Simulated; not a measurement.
# C₈H₁₅NO₂Ti: a spread of methods and bases, part 2 of 2

Gaussian basis; the settings change from run to run. Earlier steps stand in the parts before.

## Step 8: PBEsol/def2-SVP

Set apart from the defaults: charge +1, multiplicity 2, coordinates scaled by 1.25, density fitting with def2-universal-jkfit, relativity set to scalar, high accuracy.

The input, in.yaml:

```yaml
crystal:
  periodic: [false, false, false]
  atoms:
    - {symbol: C, position_ang: [-0.620590, -1.448794, -3.408724]}
    - {symbol: O, position_ang: [0.419216, -1.333829, -2.013951]}
    - {symbol: Ti, position_ang: [-0.064771, -0.771920, 0.137328]}
    - {symbol: O, position_ang: [-1.871719, -1.985674, 0.882551]}
    - {symbol: N, position_ang: [-1.075406, 1.349293, -0.238836]}
    - {symbol: C, position_ang: [-2.191793, 2.093207, 0.961388]}
    - {symbol: C, position_ang: [-0.357630, 2.568962, -1.350614]}
    - {symbol: C, position_ang: [1.037509, -0.756809, 2.918109]}
    - {symbol: C, position_ang: [1.852390, 0.508117, 1.998624]}
    - {symbol: C, position_ang: [2.807120, -0.272896, 0.736082]}
    - {symbol: C, position_ang: [2.584009, -2.015708, 0.881961]}
    - {symbol: C, position_ang: [1.490360, -2.313752, 2.225679]}
    - {symbol: H, position_ang: [0.121564, -1.322326, -4.552981]}
    - {symbol: H, position_ang: [-1.250608, -2.665791, -3.448081]}
    - {symbol: H, position_ang: [-1.582567, -0.469081, -3.407323]}
    - {symbol: H, position_ang: [-2.857041, -1.958060, 0.194965]}
    - {symbol: H, position_ang: [-1.553372, 3.020660, 1.754975]}
    - {symbol: H, position_ang: [-3.223766, 2.746050, 0.330139]}
    - {symbol: H, position_ang: [-2.728997, 1.140221, 1.776707]}
    - {symbol: H, position_ang: [0.451138, 1.967462, -2.270106]}
    - {symbol: H, position_ang: [0.392713, 3.505188, -0.673818]}
    - {symbol: H, position_ang: [-1.338671, 3.253734, -2.027022]}
    - {symbol: H, position_ang: [0.165154, -0.567919, 3.931036]}
    - {symbol: H, position_ang: [1.750089, 1.837521, 2.210219]}
    - {symbol: H, position_ang: [3.535421, 0.354171, -0.212312]}
    - {symbol: H, position_ang: [3.098672, -2.947293, 0.052656]}
    - {symbol: H, position_ang: [1.011589, -3.514724, 2.611338]}
basis:
  gaussian: {orbitals: def2-SVP, fitting: {mean_field: def2-universal-jkfit}}
total_charge: 1
magnetization: {spin_polarized: true, initial_magnetization: 1}
hamiltonian: {xc: {name: PBEsol}, pseudopotentials: {relativity: scalar}}
accuracy: high
output: {forces: true}
```

On the command line:

```bash
$ dft run in.yaml --threads 11 --pin off --events-out ev --progress --plain --max-ram 174080MiB --backend cpu
```

Standard output, cut to the lines that bear on the results:

```text
Functional definition: PBEsol
  name "PBEsol"
  cite "Perdew et al., Phys. Rev. Lett. 100, 136406 (2008) doi:10.1103/PhysRevLett.100.136406"
  cite "Perdew, Burke & Ernzerhof, Phys. Rev. Lett. 77, 3865 (1996) doi:10.1103/PhysRevLett.77.3865"
  parent pbesol
[...]
1365 factors; integrals over basis functions are off by at most 4.0e-1 eV
[...]
mean field -37198.68777257 eV, -1367.0265614657 hartree, gradient 8.5e-8 eV, S^2 0.814128; 10 other end points of the search recorded, 0 dependent functions left out
[...]
reference -37198.68778275 eV, -1367.0265618400 hartree; 54, 53 occupied and 206, 207 virtual orbitals, 1365 factors
Total energy: -37198.68778275 eV, -1367.0265618400 hartree
Relativity: scalar
Atom 0 at    -0.620590    -1.448794    -3.408724 Å, force    -0.485377    -0.088879    -0.212979 eV/Å
[...]
Atom 17 at    -3.223766     2.746050     0.330139 Å, force     3.285600    -2.053879     1.694651 eV/Å
Atom 18 at    -2.728997     1.140221     1.776707 Å, force     1.877215     2.659786    -2.740803 eV/Å
Atom 19 at     0.451138     1.967462    -2.270106 Å, force    -2.601820     1.499002     3.025852 eV/Å
Atom 20 at     0.392713     3.505188    -0.673818 Å, force    -2.389022    -2.987650    -1.766859 eV/Å
Atom 21 at    -1.338671     3.253734    -2.027022 Å, force     2.816289    -2.230914     2.228789 eV/Å
Atom 22 at     0.165154    -0.567919     3.931036 Å, force     2.852707    -0.627038    -3.277076 eV/Å
Atom 23 at     1.750089     1.837521     2.210219 Å, force     0.375122    -4.320627    -0.653591 eV/Å
Atom 24 at     3.535421     0.354171    -0.212312 Å, force    -2.347300    -2.049877     3.093543 eV/Å
Atom 25 at     3.098672    -2.947293     0.052656 Å, force    -1.672354     3.021936     2.681287 eV/Å
Atom 26 at     1.011589    -3.514724     2.611338 Å, force     1.544264     3.898725    -1.254049 eV/Å
Dipole moment:    -0.322681     0.806234    -0.184128 e Å
```

It took 22 s on 11 threads of AMD EPYC 7R13, shared host; peak memory 1.1 GiB.

Largest force 5.105 eV/Å, ⟨S²⟩ 0.814.

## Step 9: B3LYP/cc-pVDZ

This run has D3(BJ) dispersion, relativity set to none.

The input, in.yaml:

```yaml
crystal:
  periodic: [false, false, false]
  atoms:
    - {symbol: C, position_ang: [-0.496472, -1.159036, -2.726979]}
    - {symbol: O, position_ang: [0.335373, -1.067063, -1.611161]}
    - {symbol: Ti, position_ang: [-0.051816, -0.617536, 0.109862]}
    - {symbol: O, position_ang: [-1.497375, -1.588539, 0.706041]}
    - {symbol: N, position_ang: [-0.860325, 1.079434, -0.191069]}
    - {symbol: C, position_ang: [-1.753434, 1.674566, 0.769110]}
    - {symbol: C, position_ang: [-0.286104, 2.055169, -1.080491]}
    - {symbol: C, position_ang: [0.830008, -0.605447, 2.334487]}
    - {symbol: C, position_ang: [1.481912, 0.406494, 1.598900]}
    - {symbol: C, position_ang: [2.245696, -0.218317, 0.588865]}
    - {symbol: C, position_ang: [2.067207, -1.612567, 0.705569]}
    - {symbol: C, position_ang: [1.192288, -1.851001, 1.780543]}
    - {symbol: H, position_ang: [0.097251, -1.057861, -3.642385]}
    - {symbol: H, position_ang: [-1.000486, -2.132632, -2.758465]}
    - {symbol: H, position_ang: [-1.266054, -0.375265, -2.725858]}
    - {symbol: H, position_ang: [-2.285633, -1.566448, 0.155972]}
    - {symbol: H, position_ang: [-1.242698, 2.416528, 1.403980]}
    - {symbol: H, position_ang: [-2.579013, 2.196840, 0.264111]}
    - {symbol: H, position_ang: [-2.183198, 0.912176, 1.421365]}
    - {symbol: H, position_ang: [0.360911, 1.573969, -1.816085]}
    - {symbol: H, position_ang: [0.314170, 2.804151, -0.539054]}
    - {symbol: H, position_ang: [-1.070937, 2.602988, -1.621617]}
    - {symbol: H, position_ang: [0.132123, -0.454335, 3.144829]}
    - {symbol: H, position_ang: [1.400071, 1.470017, 1.768175]}
    - {symbol: H, position_ang: [2.828337, 0.283337, -0.169849]}
    - {symbol: H, position_ang: [2.478937, -2.357834, 0.042125]}
    - {symbol: H, position_ang: [0.809271, -2.811779, 2.089070]}
basis:
  gaussian: {orbitals: cc-pVDZ}
hamiltonian: {xc: {name: B3LYP}, dispersion: d3bj, pseudopotentials: {relativity: none}}
output: {forces: true}
```

On the command line:

```bash
$ dft run in.yaml --threads 11 --pin off --events-out ev --progress --plain --max-ram 174080MiB --backend cuda --devices 0, --max-vram 75GiB
```

Standard output, cut to the lines that bear on the results:

```text
Functional definition: B3LYP
  name "B3LYP"
  cite "Stephens, Devlin, Chabalowski & Frisch, J. Phys. Chem. 98, 11623 (1994) doi:10.1021/j100096a001"
  cite "Becke, Phys. Rev. A 38, 3098 (1988) doi:10.1103/PhysRevA.38.3098"
  cite "Lee, Yang & Parr, Phys. Rev. B 37, 785 (1988) doi:10.1103/PhysRevB.37.785"
  cite "Vosko, Wilk & Nusair, Can. J. Phys. 58, 1200 (1980) doi:10.1139/p80-159"
[...]
2548 factors; integrals over basis functions are off by at most 1.2e-3 eV
[...]
mean field -37245.17729807 eV, -1368.7350200163 hartree, gradient 7.3e-5 eV, S^2 0.000000; 0 other end points of the search recorded, 0 dependent functions left out
[...]
reference -37245.17773747 eV, -1368.7350361636 hartree; 54, 54 occupied and 218, 218 virtual orbitals, 2548 factors
Total energy: -37246.66745063 eV, -1368.7897821126 hartree
[...]
Atom 17 at    -2.579013     2.196840     0.264111 Å, force    -0.225216     0.143577    -0.126542 eV/Å
Atom 18 at    -2.183198     0.912176     1.421365 Å, force    -0.105302    -0.205218     0.174773 eV/Å
Atom 19 at     0.360911     1.573969    -1.816085 Å, force     0.173751    -0.137673    -0.185827 eV/Å
Atom 20 at     0.314170     2.804151    -0.539054 Å, force     0.165103     0.205803     0.146906 eV/Å
Atom 21 at    -1.070937     2.602988    -1.621617 Å, force    -0.201644     0.154544    -0.148517 eV/Å
Atom 22 at     0.132123    -0.454335     3.144829 Å, force    -0.197435     0.040144     0.224446 eV/Å
Atom 23 at     1.400071     1.470017     1.768175 Å, force    -0.024659     0.296565     0.044279 eV/Å
Atom 24 at     2.828337     0.283337    -0.169849 Å, force     0.158514     0.137771    -0.215365 eV/Å
Atom 25 at     2.478937    -2.357834     0.042125 Å, force     0.118425    -0.204761    -0.187662 eV/Å
Atom 26 at     0.809271    -2.811779     2.089070 Å, force    -0.109028    -0.268714     0.088034 eV/Å
Dipole moment:    -0.184638     0.307605    -0.206754 e Å
```

It took 5.5 s on 1 × H100 with 11 threads of AMD EPYC 7R13, shared host; peak host memory 0.97 GiB.

Largest force 0.426 eV/Å, dipole 1.99 D.

## Step 10: wB97X-V/x2c-TZVPPall

Set apart from the defaults: atoms shaken by 0.03 Å, a grid of angular degree 11.

The input, in.yaml:

```yaml
crystal:
  periodic: [false, false, false]
  atoms:
    - {symbol: C, position_ang: [-0.487797, -1.136940, -2.734543]}
    - {symbol: O, position_ang: [0.313688, -1.001880, -1.621323]}
    - {symbol: Ti, position_ang: [-0.118568, -0.674269, 0.156687]}
    - {symbol: O, position_ang: [-1.553371, -1.577473, 0.714740]}
    - {symbol: N, position_ang: [-0.842155, 1.051241, -0.194017]}
    - {symbol: C, position_ang: [-1.777622, 1.642891, 0.785902]}
    - {symbol: C, position_ang: [-0.232863, 2.042377, -1.054550]}
    - {symbol: C, position_ang: [0.778608, -0.640540, 2.365068]}
    - {symbol: C, position_ang: [1.485084, 0.453415, 1.661478]}
    - {symbol: C, position_ang: [2.251705, -0.186898, 0.534849]}
    - {symbol: C, position_ang: [2.113829, -1.677140, 0.674727]}
    - {symbol: C, position_ang: [1.219381, -1.836990, 1.748270]}
    - {symbol: H, position_ang: [0.051080, -1.084190, -3.590273]}
    - {symbol: H, position_ang: [-1.004162, -2.110256, -2.770025]}
    - {symbol: H, position_ang: [-1.291053, -0.368770, -2.701345]}
    - {symbol: H, position_ang: [-2.259116, -1.523226, 0.113413]}
    - {symbol: H, position_ang: [-1.232487, 2.408424, 1.373265]}
    - {symbol: H, position_ang: [-2.613059, 2.210197, 0.288613]}
    - {symbol: H, position_ang: [-2.122384, 0.939791, 1.394419]}
    - {symbol: H, position_ang: [0.346410, 1.597902, -1.775811]}
    - {symbol: H, position_ang: [0.330358, 2.831622, -0.569890]}
    - {symbol: H, position_ang: [-1.080769, 2.567628, -1.621901]}
    - {symbol: H, position_ang: [0.132264, -0.491277, 3.121174]}
    - {symbol: H, position_ang: [1.428462, 1.477034, 1.756096]}
    - {symbol: H, position_ang: [2.815597, 0.279181, -0.144571]}
    - {symbol: H, position_ang: [2.460100, -2.371981, 0.018528]}
    - {symbol: H, position_ang: [0.836320, -2.793741, 2.118220]}
basis:
  gaussian: {orbitals: x2c-TZVPPall, final_grid: {core_spheres: 5, valence_spheres: 4, degree: 11}}
hamiltonian: {xc: {name: wB97X-V}}
output: {forces: true}
```

The command is unchanged.

Standard output, cut to the lines that bear on the results:

```text
Functional definition: wB97X-V
  name "wB97X-V"
  cite "Mardirossian & Head-Gordon, Phys. Chem. Chem. Phys. 16, 9904 (2014) doi:10.1039/C3CP54374A"
  cite "Becke, J. Chem. Phys. 107, 8554 (1997) doi:10.1063/1.475007"
  cite "Vydrov & Van Voorhis, J. Chem. Phys. 133, 244103 (2010) doi:10.1063/1.3521275"
[...]
      + integral(e_c_pw_opposite_spin*poly(b97_u_opposite, cos0, cos1)) + vv10(b, c)
3256 factors; their error is unknown
786 factors; integrals over basis functions are off by at most 5.9e-6 eV
[...]
mean field -37365.94172576 eV, -1373.1730308767 hartree, gradient 4.2e-5 eV, S^2 0.000000; 0 other end points of the search recorded, 0 dependent functions left out
[...]
reference -37365.94172431 eV, -1373.1730308234 hartree; 54, 54 occupied and 561, 561 virtual orbitals, 3256 factors
Total energy: -37365.94172431 eV, -1373.1730308234 hartree
Relativity: scalar
[...]
Atom 17 at    -2.613059     2.210197     0.288613 Å, force     0.536570    -0.664655     0.235097 eV/Å
Atom 18 at    -2.122384     0.939791     1.394419 Å, force    -1.772657    -3.040222     2.784152 eV/Å
Atom 19 at     0.346410     1.597902    -1.775811 Å, force     1.687496    -1.184935    -1.721613 eV/Å
Atom 20 at     0.330358     2.831622    -0.569890 Å, force     0.262430     0.200265     0.600751 eV/Å
Atom 21 at    -1.080769     2.567628    -1.621901 Å, force     1.015369    -0.370935     0.599494 eV/Å
Atom 22 at     0.132264    -0.491277     3.121174 Å, force    -2.160377     0.125225     2.468131 eV/Å
Atom 23 at     1.428462     1.477034     1.756096 Å, force    -0.393612     2.090531     0.497530 eV/Å
Atom 24 at     2.815597     0.279181    -0.144571 Å, force     2.023278     1.853391    -2.596755 eV/Å
Atom 25 at     2.460100    -2.371981     0.018528 Å, force     1.008499    -1.973596    -1.618849 eV/Å
Atom 26 at     0.836320    -2.793741     2.118220 Å, force     0.203518     0.166709    -0.371795 eV/Å
Dipole moment:    -0.197761     0.207766    -0.124427 e Å
```

Run time: 8 s. Hardware: 1 × H100 with 11 threads of AMD EPYC 7R13, shared host; peak host memory 1.5 GiB.

Largest force 7.015 eV/Å, dipole 1.50 D.

## Step 11: The runs in one table

```csv
level,charge,multiplicity,geometry,functions,energy (eV),time
r2SCAN/def2-SVP,0,1,relaxed,260,-37217.658,17 s
wB97X/def2-TZVPD,0,1,relaxed,596,-37245.016,6.5 s
PBE-QIDH/def2-mTZVP,0,1,relaxed,297,-37216.015,3.5 s
CAM-B3LYP/STO-3G,1,2,relaxed,88,-36816.211,3.2 s
wB97/6-31G*,0,1,shaken,231,-37238.299,3.9 s
wB97X/def2-SVPD,0,1,scaled,380,-37225.500,8 s
PBEsol/def2-SVP,1,2,scaled,260,-37198.688,22 s
B3LYP/cc-pVDZ,0,1,relaxed,272,-37246.667,5.5 s
wB97X-V/x2c-TZVPPall,0,1,shaken,615,-37365.942,8 s
```

## Step 12: Summary of results

What follows sums up all 2 parts.

```
                                         quantity                    value
                                             runs                        9
                                         quickest  CAM-B3LYP/STO-3G, 3.2 s
                                          slowest    PBEsol/def2-SVP, 22 s
spread of total energies, same state and geometry                  30.7 eV
                  dipole, same state and geometry           1.99 to 2.30 D
```

PBEsol/def2-SVP took 7 times as long as CAM-B3LYP/STO-3G. The jobs differ in tasks and options as well as level. At the PBE0-D4/def2-TZVP geometry and in the same state, runs without warnings or point charges leave forces up to 0.47 eV/Å (r2SCAN/def2-SVP), against 7.0 eV/Å where the atoms were moved.
